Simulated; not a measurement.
Write the native input for the program that does the following.

```
Task                  : relaxation of cell and atoms
Functional            : PBEsol
Potentials or basis   : built-in PAW
Cutoff                : 420 eV (not typed: the program's choice for these potentials)
k mesh                : 11 × 11 × 6
Occupations           : fermi-dirac, width 0.05 eV
Spin                  : no spin polarisation
Target pressure (GPa) : 0
```

The system is RuW.

```
W Ru
1.0
     2.76681    0.00000    0.00000
    -1.38340    2.39613    0.00000
     0.00000    0.00000    4.46224
W Ru
1 1
Cartesian
  1.3834 0.7987 0.0000
  0.0000 0.0000 2.2311
```

The cell comes from a database or a generator and needn't be the stable form of this composition.

One way to write it, as run:

input.yaml

```yaml
crystal:
  lattice:
    - [2.7668085886, 0.0, 0.0]
    - [-1.3834042943, 2.3961265251, 0.0]
    - [0.0, 0.0, 4.46223994]
  atoms:
    - { symbol: W, position: [0.6666666667, 0.3333333333, 0.0] }
    - { symbol: Ru, position: [0.0, 0.0, 0.5] }
hamiltonian:
  xc: pbesol
  pseudopotentials: { kind: paw }
kpoints:
  mp_grid: { grid: [11, 11, 6] }
scf:
  occupations: { method: fermi_dirac, width: 0.05 }
output:
  forces: true
  stress: true
  eigenvalues: true
  write_density: true
  write_potential: true
  elf: true
  volumetric_format: npy
relax:
  f_tol: 0.01
  max_steps: 40
  cell: { stress_tol: 0.05 }
```

Potentials or basis: built-in PAW.

Launch:

```bash
$ dft run input.yaml --threads 2 --pin off --max-ram 5632MiB --backend cpu --events-out ev --progress --plain --runs-dir out
```

It gave:

The relaxed volume is 14.53 Å³/atom and the relaxed cell is a = 2.760 Å, b = 2.760 Å, c = 4.405 Å, α = 90.00°, β = 90.00°, γ = 120.00°. The space group after relaxing (to 0.05 Å) is P-6m2 (No. 187) and the energy gained by relaxing is 5.9 meV/atom. The ionic steps are 4, the pressure after relaxing is 0.0 GPa and the band gap on the k mesh is none (metal or under the smearing width).

Caveat: the plane-wave basis is chosen anew once the cell has moved, so the energies of steps on either side of that aren't comparable; the PAW data sets come from PBE, with cores solved anew for the run's functional, which leaves a small shift of forces and pressure.

Wall time 8.9 s on 2 threads of AMD EPYC 7R43 64-Core Processor (Zen 3) (shared host), peak memory 0.39 GiB.
